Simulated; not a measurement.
# Li5Ti3: one candidate of a structure search, part 2 of 3

The task: take a trial cell of Li5Ti3 to zero force and stress.

DFT PBE, scalar-relativistic, plane waves, PAW. The steps go on from the part before.

## (3) Coarse relaxation

input.yaml reads:

```yaml
crystal:
  lattice:
    - [-2.88173595, 2.88173595, 2.88173595]
    - [2.88173595, -2.88173595, 2.88173595]
    - [2.88173595, 2.88173595, -2.88173595]
  atoms:
    - { symbol: Li, position: [0.0, 0.0, 0.0] }
    - { symbol: Li, position: [0.0, 0.0, 0.5] }
    - { symbol: Li, position: [0.0, 0.5, 0.0] }
    - { symbol: Li, position: [0.5, 0.0, 0.0] }
    - { symbol: Li, position: [0.5, 0.5, 0.5] }
    - { symbol: Ti, position: [0.0, 0.5, 0.5] }
    - { symbol: Ti, position: [0.5, 0.5, 0.0] }
    - { symbol: Ti, position: [0.5, 0.0, 0.5] }
basis:
  ecutwfc: 420
kpoints:
  mp_grid: { grid: [4, 4, 4] }
hamiltonian:
  xc: pbe
scf:
  occupations: { method: gaussian, width: 0.1 }
  lower_state_search: "off"
output:
  forces: true
  stress: true
  eigenvalues: true
relax:
  adjacent_minimum: "off"
  f_tol: 0.04
  max_steps: 70
  cell: { stress_tol: 0.4 }
```

The run is started by

```console
$ dft run input.yaml --threads 1 --pin off --max-ram 2048MiB --backend cpu --events-out ev --progress --plain --runs-dir out
```

Output:

```text
Warning: RAYON_NUM_THREADS=1 ignored (pool sized by the plan → 1); use --threads N
Engine: dft, x86_64-unknown-linux-gnu
Pseudopotentials: kind: paw
Pseudopotential: Li, paw, valence charge 3, recommended cutoff 420 eV (normal), Li.paw
Pseudopotential: Ti, paw, valence charge 12, recommended cutoff 420 eV (normal), Ti.paw
Functional definition: PBE
  parameter kappa = 0.804
  parameter beta = 0.06672455060314922
  exchange = pbe_x(kappa = kappa, mu = beta*pi^2/3)
  correlation = pbe_c(beta = beta)
Crystal: 8 atoms, lattice volume = 95.724 Å³
Basis set: ecut = 420 eV, 1865 PW (Γ), exchange–correlation on 72×72×72 points (8 copies of the dense FFT grid, shifted against one another)
Bands: 34, of which v1, the nominal top of the filled ones, is band 26 counted from 1 (25 counted from 0)
Symmetry: 48 space group operations
Space group: Im-3m (ITA 229), of the structure as read, at distance tolerance 4.6e-5 Å
k-points: 8 of 64
Non-local potential: Li, projectors of the file, l = 0: 3, l = 1: 2, l = 2: 1
Non-local potential: Ti, projectors of the file, l = 0: 3, l = 1: 2, l = 2: 3, l = 3: 1
PAW form: soft (Blöchl's): semilocal exchange-correlation on the pseudo side does not see the compensation charge
PAW one-centre angular grid: Li, 110 points (default); XC on 64 Gauss nodes
PAW one-centre angular grid: Ti, 590 points (default); XC on 64 Gauss nodes
Initial density: superposition of atomic densities (neutral atoms: chi_scale 0, normalization atom), corrected by the library's trained network
Initial wavefunctions: pseudopotential atomic-orbital guess
Functional: x = pbe(κ = 0.804, μ = 0.2195149727645171), c = pbe(β = 0.06672455060314922)
SCF iter   1: F=—  HF=-8516.188880 eV  |F-HF|=—  |Δ(HF+E_count)|=         —  Δρ=9.10e-3  dr2=3.50e-2  ethr=1.77e-3  ⟨swp⟩=5.9  Hψ=1067  notcnv=0
preconditioner: auto → Kerker (q_TF=auto, 2.456 Å⁻¹)  [metal: Δε(μ)=0.060 eV  Ē_g=2.639 eV  σ=0.100 eV  W_gap=0.31  n_scr=18 (ndim 8)  ℏωp=15.6 eV  f_vac=0.000  D(μ)=10.26/eV (n_scr^D=140)]
SCF iter   2: F=—  HF=-8516.177186 eV  |F-HF|=—  |Δ(HF+E_count)|=   1.17e-2  Δρ=3.18e-3  dr2=4.70e-3  ethr=6.86e-5  ⟨swp⟩=1.0  Hψ=336  notcnv=0
SCF iter   3: F=—  HF=-8516.176704 eV  |F-HF|=—  |Δ(HF+E_count)|=   4.82e-4  Δρ=1.02e-3  dr2=7.88e-4  ethr=9.22e-6  ⟨swp⟩=1.9  Hψ=282  notcnv=0
SCF iter   4: F=—  HF=-8516.176686 eV  |F-HF|=—  |Δ(HF+E_count)|=   1.78e-5  Δρ=1.32e-4  dr2=2.57e-5  ethr=1.54e-6  ⟨swp⟩=2.0  Hψ=300  notcnv=0
SCF iter   5: F=—  HF=-8516.176666 eV  |F-HF|=—  |Δ(HF+E_count)|=   1.96e-5  Δρ=4.13e-5  dr2=1.78e-6  ethr=5.03e-8  ⟨swp⟩=1.9  Hψ=299  notcnv=0
SCF iter   6: F=—  HF=-8516.176666 eV  |F-HF|=—  |Δ(HF+E_count)|=   2.25e-7  Δρ=1.36e-5  dr2=1.95e-7  ethr=3.49e-9  ⟨swp⟩=2.0  Hψ=316  notcnv=0
SCF iter   7: F=-8516.176666 eV  HF=-8516.176666 eV  |F-HF|=1.03e-8  |Δ(HF+E_count)|=   4.87e-9  Δρ=4.05e-6  dr2=1.55e-8  ethr=1.96e-10  ⟨swp⟩=7.2  Hψ=931  notcnv=0
SCF 1 converged in 7 iterations: F = -8516.176666 eV  dr2 = 1.55e-8
relax step   1: F+E_penalty+E_count = -8516.17666624 eV  Δ(F+E_penalty+E_count) = +0.000e0 eV  max|allowed force component| = 2.222e-29 eV/Å  Δτ_max = 0.0000 Å  P = +24.984 GPa  Ω = 95.724 Å³  (7 SCF iters, dr2 threshold 1.00e-7 eV, accepted)
Crystal: 8 atoms, lattice volume = 110.418 Å³
Basis set: ecut = 420 eV, 2171 PW (Γ), exchange–correlation on 72×72×72 points (8 copies of the dense FFT grid, shifted against one another)
Initial density: handed on by an earlier stage of this run
Initial wavefunctions: those handed on with the density
iter 1 solved again at ethr=5.66e-5 eV; its pass at ethr=3.10e-3 eV (dr2=2.89e-2 eV) is discarded
SCF iter   1: F=—  HF=-8517.779480 eV  |F-HF|=—  |Δ(HF+E_count)|=         —  Δρ=5.08e-3  dr2=3.23e-2  ethr=5.66e-5  ⟨swp⟩=1.5  Hψ=1339  notcnv=0
preconditioner: auto → Kerker (q_TF=auto, 2.399 Å⁻¹)  [metal: Δε(μ)=0.077 eV  Ē_g=2.342 eV  σ=0.100 eV  W_gap=0.41  n_scr=18 (ndim 8)  ℏωp=14.6 eV  f_vac=0.000  D(μ)=12.26/eV (n_scr^D=176)]
SCF iter   2: F=—  HF=-8517.772256 eV  |F-HF|=—  |Δ(HF+E_count)|=   7.22e-3  Δρ=2.42e-3  dr2=5.84e-3  ethr=5.66e-5  ⟨swp⟩=2.0  Hψ=318  notcnv=0
SCF iter   3: F=—  HF=-8517.771562 eV  |F-HF|=—  |Δ(HF+E_count)|=   6.94e-4  Δρ=7.18e-4  dr2=5.28e-4  ethr=1.15e-5  ⟨swp⟩=2.0  Hψ=322  notcnv=0
SCF iter   4: F=—  HF=-8517.771633 eV  |F-HF|=—  |Δ(HF+E_count)|=   7.14e-5  Δρ=1.40e-4  dr2=2.50e-5  ethr=1.04e-6  ⟨swp⟩=2.2  Hψ=390  notcnv=0
SCF iter   5: F=—  HF=-8517.771632 eV  |F-HF|=—  |Δ(HF+E_count)|=   1.47e-6  Δρ=6.52e-5  dr2=4.85e-6  ethr=4.90e-8  ⟨swp⟩=2.0  Hψ=323  notcnv=0
SCF iter   6: F=-8517.771631 eV  HF=-8517.771631 eV  |F-HF|=1.13e-7  |Δ(HF+E_count)|=   9.57e-7  Δρ=1.56e-5  dr2=1.90e-7  ethr=1.57e-9  ⟨swp⟩=3.2  Hψ=1062  notcnv=0
the search or the solves at the SCF's close seem to have found levels that the self-consistency loop had missed (the run counts 1). By its estimate they hold under 1e-12 electrons; where the run keeps them, the occupations were computed again with them
SCF 2 converged in 6 iterations: F = -8517.771631 eV  dr2 = 1.90e-7
relax step   2: F+E_penalty+E_count = -8517.77163066 eV  Δ(F+E_penalty+E_count) = -1.595e0 eV  max|allowed force component| = 2.422e-29 eV/Å  Δτ_max = 0.0000 Å  P = +11.051 GPa  Ω = 110.418 Å³  energy of the carried Pulay correction = -9.173e-4 eV  (6 SCF iters, dr2 threshold 8.00e-7 eV, accepted)
Crystal: 8 atoms, lattice volume = 125.659 Å³
Basis set: ecut = 420 eV, 2491 PW (Γ), exchange–correlation on 72×72×72 points (8 copies of the dense FFT grid, shifted against one another)
iter 1 solved again at ethr=2.01e-4 eV; its pass at ethr=3.10e-3 eV (dr2=1.02e-1 eV) is discarded
SCF iter   1: F=—  HF=-8518.394498 eV  |F-HF|=—  |Δ(HF+E_count)|=         —  Δρ=7.22e-3  dr2=1.04e-1  ethr=2.01e-4  ⟨swp⟩=1.0  Hψ=1417  notcnv=0
preconditioner: auto → Kerker (q_TF=auto, 2.348 Å⁻¹)  [metal: Δε(μ)=0.071 eV  Ē_g=2.094 eV  σ=0.100 eV  W_gap=0.38  n_scr=18 (ndim 8)  ℏωp=13.7 eV  f_vac=0.000  D(μ)=14.18/eV (n_scr^D=200)]
SCF iter   2: F=—  HF=-8518.376304 eV  |F-HF|=—  |Δ(HF+E_count)|=   1.82e-2  Δρ=2.40e-3  dr2=1.04e-2  ethr=2.01e-4  ⟨swp⟩=2.0  Hψ=389  notcnv=0
SCF iter   3: F=—  HF=-8518.374462 eV  |F-HF|=—  |Δ(HF+E_count)|=   1.84e-3  Δρ=7.74e-4  dr2=5.64e-4  ethr=2.03e-5  ⟨swp⟩=2.0  Hψ=320  notcnv=0
SCF iter   4: F=—  HF=-8518.374619 eV  |F-HF|=—  |Δ(HF+E_count)|=   1.56e-4  Δρ=1.77e-4  dr2=3.82e-5  ethr=1.11e-6  ⟨swp⟩=2.6  Hψ=441  notcnv=0
SCF iter   5: F=—  HF=-8518.374619 eV  |F-HF|=—  |Δ(HF+E_count)|=   5.88e-8  Δρ=5.89e-5  dr2=3.24e-6  ethr=7.48e-8  ⟨swp⟩=2.6  Hψ=435  notcnv=0
SCF iter   6: F=-8518.374619 eV  HF=-8518.374619 eV  |F-HF|=1.34e-7  |Δ(HF+E_count)|=   6.44e-8  Δρ=1.22e-5  dr2=2.50e-7  ethr=1.57e-9  ⟨swp⟩=5.8  Hψ=1153  notcnv=0
SCF 3 converged in 6 iterations: F = -8518.374619 eV  dr2 = 2.50e-7
relax step   3: F+E_penalty+E_count = -8518.37461859 eV  Δ(F+E_penalty+E_count) = -6.030e-1 eV  max|allowed force component| = 2.531e-29 eV/Å  Δτ_max = 0.0000 Å  P = +2.313 GPa  Ω = 125.659 Å³  energy of the carried Pulay correction = -1.741e-3 eV  (6 SCF iters, dr2 threshold 8.00e-7 eV, accepted)
Crystal: 8 atoms, lattice volume = 130.419 Å³
iter 1 solved again at ethr=2.45e-5 eV; its pass at ethr=3.10e-3 eV (dr2=1.25e-2 eV) is discarded
SCF iter   1: F=—  HF=-8518.414361 eV  |F-HF|=—  |Δ(HF+E_count)|=         —  Δρ=2.42e-3  dr2=1.26e-2  ethr=2.45e-5  ⟨swp⟩=1.2  Hψ=1413  notcnv=0
preconditioner: auto → Kerker (q_TF=auto, 2.333 Å⁻¹)  [metal: Δε(μ)=0.081 eV  Ē_g=2.066 eV  σ=0.100 eV  W_gap=0.42  n_scr=18 (ndim 8)  ℏωp=13.4 eV  f_vac=0.000  D(μ)=13.76/eV (n_scr^D=176)]
SCF iter   2: F=—  HF=-8518.412259 eV  |F-HF|=—  |Δ(HF+E_count)|=   2.10e-3  Δρ=7.39e-4  dr2=1.15e-3  ethr=2.45e-5  ⟨swp⟩=2.0  Hψ=318  notcnv=0
SCF iter   3: F=—  HF=-8518.412034 eV  |F-HF|=—  |Δ(HF+E_count)|=   2.25e-4  Δρ=2.21e-4  dr2=5.29e-5  ethr=2.26e-6  ⟨swp⟩=2.0  Hψ=325  notcnv=0
SCF iter   4: F=—  HF=-8518.412080 eV  |F-HF|=—  |Δ(HF+E_count)|=   4.59e-5  Δρ=4.96e-5  dr2=3.09e-6  ethr=1.04e-7  ⟨swp⟩=2.5  Hψ=455  notcnv=0
iter 5 did not close the SCF: its close was put off for the readings that it lacked (scf_convergence_deferred on its scf_iter line)
SCF iter   5: F=-8518.412080 eV  HF=-8518.412080 eV  |F-HF|=3.68e-8  |Δ(HF+E_count)|=   1.40e-7  Δρ=1.67e-5  dr2=2.16e-7  ethr=6.05e-9  ⟨swp⟩=2.4  Hψ=381  notcnv=0
SCF iter   6: F=-8518.412080 eV  HF=-8518.412080 eV  |F-HF|=2.69e-9  |Δ(HF+E_count)|=   5.49e-8  Δρ=2.85e-6  dr2=1.22e-8  ethr=4.23e-10  ⟨swp⟩=2.5  Hψ=946  notcnv=0
SCF 4 converged in 6 iterations: F = -8518.412080 eV  dr2 = 1.22e-8
relax step   4: F+E_penalty+E_count = -8518.41208003 eV  Δ(F+E_penalty+E_count) = -3.746e-2 eV  max|allowed force component| = 2.569e-29 eV/Å  Δτ_max = 0.0000 Å  P = +0.264 GPa  Ω = 130.419 Å³  energy of the carried Pulay correction = -1.976e-3 eV  (6 SCF iters, dr2 threshold 8.00e-7 eV, accepted)
Basis set: ecut = 420 eV, 2491 PW (Γ), exchange–correlation on 80×80×80 points (8 copies of the dense FFT grid, shifted against one another)
Initial wavefunctions: pseudopotential atomic-orbital guess (no wavefunctions were taken with the density)
iter 1 solved again at ethr=3.05e-7 eV; its pass at ethr=3.10e-3 eV (dr2=1.55e-4 eV) is discarded
SCF iter   1: F=—  HF=-8518.447482 eV  |F-HF|=—  |Δ(HF+E_count)|=         —  Δρ=1.04e-3  dr2=1.15e-4  ethr=3.05e-7  ⟨swp⟩=2.8  Hψ=1659  notcnv=0
preconditioner: auto → Kerker (q_TF=auto, 2.333 Å⁻¹)  [metal: Δε(μ)=0.087 eV  Ē_g=2.082 eV  σ=0.100 eV  W_gap=0.44  n_scr=18 (ndim 8)  ℏωp=13.4 eV  f_vac=0.000  D(μ)=13.30/eV (n_scr^D=176)]
SCF iter   2: F=—  HF=-8518.450336 eV  |F-HF|=—  |Δ(HF+E_count)|=   2.85e-3  Δρ=5.24e-4  dr2=6.40e-5  ethr=2.25e-7  ⟨swp⟩=2.0  Hψ=480  notcnv=0
SCF iter   3: F=—  HF=-8518.451321 eV  |F-HF|=—  |Δ(HF+E_count)|=   9.85e-4  Δρ=9.03e-5  dr2=1.88e-6  ethr=1.25e-7  ⟨swp⟩=2.2  Hψ=476  notcnv=0
SCF iter   4: F=—  HF=-8518.451317 eV  |F-HF|=—  |Δ(HF+E_count)|=   3.51e-6  Δρ=1.73e-5  dr2=5.84e-7  ethr=3.68e-9  ⟨swp⟩=2.0  Hψ=477  notcnv=0
SCF iter   5: F=—  HF=-8518.451318 eV  |F-HF|=—  |Δ(HF+E_count)|=   2.91e-7  Δρ=7.19e-6  dr2=1.60e-7  ethr=1.14e-9  ⟨swp⟩=2.0  Hψ=304  notcnv=0
SCF iter   6: F=-8518.451318 eV  HF=-8518.451318 eV  |F-HF|=1.09e-9  |Δ(HF+E_count)|=   7.04e-9  Δρ=1.64e-6  dr2=3.57e-9  ethr=1.00e-11  ⟨swp⟩=3.0  Hψ=978  notcnv=0
SCF 5 converged in 6 iterations: F = -8518.451318 eV  dr2 = 3.57e-9
relax step   5: F+E_penalty+E_count = -8518.45131759 eV  Δ(F+E_penalty+E_count) = -3.924e-2 eV  max|allowed force component| = 2.583e-29 eV/Å  Δτ_max = 0.0000 Å  P = +0.952 GPa  Ω = 130.419 Å³  stress off target by 9.52e-1 GPa  SCF on the basis re-selected at this cell (its energy is not comparable with the rows above)  (6 SCF iters)
basis re-selected at this cell: Δ(F+E_penalty+E_count) = -3.924e-2 eV, ΔP = +0.688 GPa vs the last step (what re-selecting the basis moved, of the pressure what is left beyond the Pulay correction that the steps carried, after the strain that the cell walked since its last selection, with what the two solves' SCF thresholds leave and, on support functions, any second-order correction that the steps lacked; it is no measure of the basis error at this ecutwfc). The dense FFT grid was sized anew with the basis: this SCF ran on 40×40×40 points, the steps before it on 36×36×36, so part of this shift can come from that change (see relax.cell in the input reference). This SCF's stress stands 9.52e-1 GPa from its target on what of the cell is left free (relax.cell.stress_tol is 4.00e-1 GPa) and its largest allowed force component is 2.58e-29 eV/Å (relax.f_tol is 4.00e-2 eV/Å): not within both, so this SCF does not close the relaxation
Crystal: 8 atoms, lattice volume = 132.734 Å³
Basis set: ecut = 420 eV, 2587 PW (Γ), exchange–correlation on 80×80×80 points (8 copies of the dense FFT grid, shifted against one another)
iter 1 solved again at ethr=5.49e-6 eV; its pass at ethr=3.10e-3 eV (dr2=2.80e-3 eV) is discarded
SCF iter   1: F=—  HF=-8518.459915 eV  |F-HF|=—  |Δ(HF+E_count)|=         —  Δρ=1.24e-3  dr2=3.33e-3  ethr=5.49e-6  ⟨swp⟩=1.9  Hψ=1229  notcnv=0
preconditioner: auto → Kerker (q_TF=auto, 2.326 Å⁻¹)  [metal: Δε(μ)=0.083 eV  Ē_g=2.046 eV  σ=0.100 eV  W_gap=0.43  n_scr=18 (ndim 8)  ℏωp=13.3 eV  f_vac=0.000  D(μ)=13.64/eV (n_scr^D=176)]
SCF iter   2: F=—  HF=-8518.459372 eV  |F-HF|=—  |Δ(HF+E_count)|=   5.44e-4  Δρ=3.26e-4  dr2=2.37e-4  ethr=5.49e-6  ⟨swp⟩=2.0  Hψ=323  notcnv=0
SCF iter   3: F=—  HF=-8518.459302 eV  |F-HF|=—  |Δ(HF+E_count)|=   6.95e-5  Δρ=1.09e-4  dr2=1.45e-5  ethr=4.66e-7  ⟨swp⟩=2.0  Hψ=321  notcnv=0
iter 4 did not close the SCF: its close was put off for the readings that it lacked (scf_convergence_deferred on its scf_iter line)
SCF iter   4: F=-8518.459304 eV  HF=-8518.459304 eV  |F-HF|=8.21e-8  |Δ(HF+E_count)|=   1.72e-6  Δρ=2.56e-5  dr2=7.93e-7  ethr=2.85e-8  ⟨swp⟩=2.0  Hψ=332  notcnv=0
iter 5 did not close the SCF: its close was put off for the readings that it lacked (scf_convergence_deferred on its scf_iter line)
SCF iter   5: F=-8518.459304 eV  HF=-8518.459304 eV  |F-HF|=6.84e-9  |Δ(HF+E_count)|=   5.80e-8  Δρ=7.68e-6  dr2=4.32e-8  ethr=1.56e-9  ⟨swp⟩=2.1  Hψ=309  notcnv=0
SCF iter   6: F=-8518.459304 eV  HF=-8518.459304 eV  |F-HF|=2.51e-9  |Δ(HF+E_count)|=   1.35e-8  Δρ=2.18e-6  dr2=6.81e-9  ethr=8.48e-11  ⟨swp⟩=1.1  Hψ=777  notcnv=0
SCF 6 converged in 6 iterations: F = -8518.459304 eV  dr2 = 6.81e-9
relax step   6: F+E_penalty+E_count = -8518.45930396 eV  Δ(F+E_penalty+E_count) = -7.986e-3 eV  max|allowed force component| = 2.502e-29 eV/Å  Δτ_max = 0.0000 Å  P = +0.179 GPa  Ω = 132.734 Å³  energy of the carried Pulay correction = -1.081e-4 eV  (6 SCF iters, dr2 threshold 8.00e-7 eV, accepted)
iter 1 solved again at ethr=2.07e-8 eV; its pass at ethr=3.10e-3 eV (dr2=1.05e-5 eV) is discarded
SCF iter   1: F=—  HF=-8518.459239 eV  |F-HF|=—  |Δ(HF+E_count)|=         —  Δρ=1.72e-4  dr2=8.37e-7  ethr=2.07e-8  ⟨swp⟩=3.4  Hψ=1700  notcnv=0
preconditioner: auto → Kerker (q_TF=auto, 2.326 Å⁻¹)  [metal: Δε(μ)=0.087 eV  Ē_g=2.055 eV  σ=0.100 eV  W_gap=0.44  n_scr=18 (ndim 8)  ℏωp=13.3 eV  f_vac=0.000  D(μ)=13.39/eV (n_scr^D=176)]
SCF iter   2: F=—  HF=-8518.459339 eV  |F-HF|=—  |Δ(HF+E_count)|=   9.95e-5  Δρ=8.73e-5  dr2=2.15e-7  ethr=1.64e-9  ⟨swp⟩=1.6  Hψ=277  notcnv=0
iter 3 did not close the SCF: its close was put off for the readings that it lacked (scf_convergence_deferred on its scf_iter line)
SCF iter   3: F=-8518.459382 eV  HF=-8518.459382 eV  |F-HF|=2.98e-9  |Δ(HF+E_count)|=   4.31e-5  Δρ=1.02e-6  dr2=5.38e-10  ethr=4.21e-10  ⟨swp⟩=2.0  Hψ=451  notcnv=0
iter 4 did not close the SCF: its close was put off for the readings that it lacked (scf_convergence_deferred on its scf_iter line)
SCF iter   4: F=-8518.459382 eV  HF=-8518.459382 eV  |F-HF|=2.73e-11  |Δ(HF+E_count)|=   3.08e-9  Δρ=3.05e-7  dr2=1.35e-10  ethr=1.05e-12  ⟨swp⟩=3.0  Hψ=499  notcnv=0
iter 5 did not close the SCF: its close was put off for the readings that it lacked (scf_convergence_deferred on its scf_iter line)
SCF iter   5: F=-8518.459382 eV  HF=-8518.459382 eV  |F-HF|=3.64e-12  |Δ(HF+E_count)|=  6.91e-11  Δρ=1.14e-7  dr2=1.53e-11  ethr=1.00e-12  ⟨swp⟩=1.0  Hψ=272  notcnv=0
SCF iter   6: F=-8518.459382 eV  HF=-8518.459382 eV  |F-HF|=1.82e-12  |Δ(HF+E_count)|=  3.64e-12  Δρ=3.05e-8  dr2=1.37e-12  ethr=1.00e-12  ⟨swp⟩=1.0  Hψ=576  notcnv=0
SCF 7 converged in 6 iterations: F = -8518.459382 eV  dr2 = 1.37e-12
relax step   7: F+E_penalty+E_count = -8518.45938173 eV  Δ(F+E_penalty+E_count) = -7.777e-5 eV  max|allowed force component| = 2.487e-29 eV/Å  Δτ_max = 0.0000 Å  P = +0.176 GPa  Ω = 132.734 Å³  stress off target by 1.76e-1 GPa  SCF on the basis re-selected at this cell (its energy is not comparable with the rows above)  (6 SCF iters)
basis re-selected at this cell: Δ(F+E_penalty+E_count) = -7.777e-5 eV, ΔP = -0.004 GPa vs the last step (what re-selecting the basis moved, of the pressure what is left beyond the Pulay correction that the steps carried, after the strain that the cell walked since its last selection, with what the two solves' SCF thresholds leave and, on support functions, any second-order correction that the steps lacked; it is no measure of the basis error at this ecutwfc). This SCF's stress stands 1.76e-1 GPa from its target on what of the cell is left free (relax.cell.stress_tol is 4.00e-1 GPa) and its largest allowed force component is 2.49e-29 eV/Å (relax.f_tol is 4.00e-2 eV/Å): within both
SCF converged after 6 iterations
Free energy (F): -8518.459382 eV
Harris-Foulkes:  -8518.459382 eV  (|F-HF|=1.82e-12)
Internal energy: -8518.392408 eV  (E = F + TS)
E sigma→0 (E₀):  -8518.425895 eV
Entropy (-TS):   -0.066974 eV (-8.372 meV/atom)
Fermi energy:    5.923579 eV
--- Per-component energies (eV) ---
  E_band       = -1104.978255
  E_kinetic    = 920.112372
  E_local      = -4005.257634  (includes V_loc(G=0)·N_el)
  E_nonlocal   = -136.202714
  E_hartree    = 1559.844227
  E_xc         = -340.233148
  E_vxc        = -427.116723  (∫ρ·V_xc dr)
  E_paw        = -3248.611603  (= ΣΔE_a)
  E_vpaw       = -576.202413  (= ΣTr[D̂ρ^β])
  E_aug_tail   = 0.000403  (compensation charges beyond the density's cutoff)
  E_ewald      = -3268.044311
  E_smearing   = -0.066974  (= −TS)
  E_closure    = 0.000000  (closes the sum)
  Σ components = -8518.459382   (vs F -8518.459382, Δ=0.00e0)
--- Forces (eV/Å), atoms counted from 1 ---
  atom   1  Li    -0.00000000     0.00000000     0.00000000
  atom   2  Li     0.00000000     0.00000000    -0.00000000
  atom   3  Li     0.00000000    -0.00000000     0.00000000
  atom   4  Li     0.00000000    -0.00000000    -0.00000000
  atom   5  Li     0.00000000     0.00000000     0.00000000
  atom   6  Ti     0.00000000    -0.00000000    -0.00000000
  atom   7  Ti     0.00000000    -0.00000000    -0.00000000
  atom   8  Ti     0.00000000    -0.00000000     0.00000000
  max |Σ_I F_I| component: 8.66e-29 eV/Å
--- Stress (GPa, compression-positive) ---
        0.175801      -0.000000      -0.000000
       -0.000000       0.175801      -0.000000
        0.000000       0.000000       0.175801
  P = ⅓ Tr σ = 0.1758 GPa (1.758 kbar)
--- Band table (eV; the first three rows and the last of 8) ---
  k-point 0: bands = ["-51.0505", "-51.0330", "-51.0330", "-39.4803", "-38.8446", "-38.8372", "-38.8372", "-38.8372", "-27.3414", "-27.3414", "-27.3414", "-27.3261", "-27.3261", "-27.3261", "-27.1957", "-27.1957", "-27.1957", "1.4493", "5.2378", "5.2378", "5.2378", "5.5236", "5.5236", "5.8762", "6.6196", "6.6196", "6.6196", "6.7131", "6.7131", "6.7131", "7.1032", "7.1032", "7.2590", "7.2590"]
  k-point 1: bands = ["-51.0483", "-51.0352", "-51.0330", "-39.4801", "-38.8437", "-38.8385", "-38.8373", "-38.8372", "-27.3416", "-27.3410", "-27.3408", "-27.3258", "-27.3071", "-27.3069", "-27.2149", "-27.2146", "-27.1958", "1.8393", "4.5994", "5.0668", "5.2810", "5.3332", "5.3845", "5.7587", "5.8501", "6.2000", "6.2198", "6.3875", "6.5204", "6.6924", "7.3277", "7.3503", "7.5286", "7.5671"]
  k-point 2: bands = ["-51.0446", "-51.0388", "-51.0331", "-39.4800", "-38.8413", "-38.8413", "-38.8373", "-38.8373", "-27.3419", "-27.3406", "-27.3403", "-27.3255", "-27.2614", "-27.2614", "-27.2607", "-27.2596", "-27.1960", "2.7443", "3.2441", "4.8581", "4.9281", "5.3363", "5.5405", "5.6840", "5.7961", "5.8536", "6.2317", "6.4701", "6.5252", "6.7645", "6.8305", "7.2510", "7.4340", "7.6363"]
  k-point 7: bands = ["-51.0445", "-51.0445", "-51.0274", "-39.4798", "-38.8417", "-38.8417", "-38.8417", "-38.8331", "-27.3451", "-27.3451", "-27.3451", "-27.3200", "-27.3200", "-27.3200", "-27.1958", "-27.1958", "-27.1958", "3.3314", "3.3314", "3.8648", "5.1978", "5.1978", "5.1978", "5.2380", "5.2380", "5.2380", "5.8979", "6.9104", "6.9104", "6.9104", "6.9936", "6.9936", "7.6924", "7.6924"]
--- Relaxed structure (5 steps of the walk, 5 accepted, 2 SCFs on fresh bases) ---
  F+E_penalty+E_count = -8518.45938173 eV   max|allowed force component| = 2.487e-29 eV/Å   (the final SCF, on the basis selected at the relaxed cell)
  cell:  # Å, volume = 132.7336 Å³
    - [-3.213465062080717, 3.213465062080717, 3.213465062080717]
    - [3.213465062080717, -3.213465062080717, 3.213465062080717]
    - [3.213465062080717, 3.213465062080717, -3.213465062080717]
  atoms:
    - { symbol: Li, position: [3.6287841517554233e-35, -6.352547795680482e-35, -1.8883600981977372e-35] }
    - { symbol: Li, position: [0.0, 0.0, 0.5] }
    - { symbol: Li, position: [0.0, 0.5, 0.0] }
    - { symbol: Li, position: [0.5, 0.0, 0.0] }
    - { symbol: Li, position: [0.5, 0.5, 0.5] }
    - { symbol: Ti, position: [5.002752802131957e-35, 0.5, 0.5] }
    - { symbol: Ti, position: [0.5, 0.5, 5.570153629651781e-34] }
    - { symbol: Ti, position: [0.5, 9.540634419085869e-34, 0.5] }
```

It took 11 s on 1 thread of Intel Xeon Platinum 8488C (Sapphire Rapids), shared host; peak memory 0.46 GiB.

Step by step:

| step | energy from step 1 (eV/cell) | largest force component (eV/Å) | pressure (GPa) | volume (Å³) |
| --- | --- | --- | --- | --- |
| 1 | 0.0000 | 0.0000 | 24.98 | 95.72 |
| 2 | -1.5950 | 0.0000 | 11.05 | 110.42 |
| 3 | -2.1980 | 0.0000 | 2.31 | 125.66 |
| 4 | -2.2354 | 0.0000 | 0.26 | 130.42 |
| 5 | -2.2747 | 0.0000 | 0.95 | 130.42 |
| 6 | -2.2826 | 0.0000 | 0.18 | 132.73 |
| 7 | -2.2827 | 0.0000 | 0.18 | 132.73 |

Step 1 is the start. Steps 5, 7 each repeat the geometry before them on a plane-wave basis chosen anew, so the energy can jump there without any move.

Lengths and angles in the start's conventional setting:

|  | before | after | change |
| --- | --- | --- | --- |
| a (Å) | 5.763 | 6.427 | +11.5 % |
| b (Å) | 5.763 | 6.427 | +11.5 % |
| c (Å) | 5.763 | 6.427 | +11.5 % |
| volume (Å³/atom) | 11.97 | 16.59 | +38.7 % |
| shortest distance (Å) | 2.496 | 2.783 | +11.5 % |
| space group (0.01 Å) | Im-3m | Im-3m | same |

The run keeps the 48 symmetry operations of the start, so it could not have lowered the symmetry.

[end of part 2 of 3]
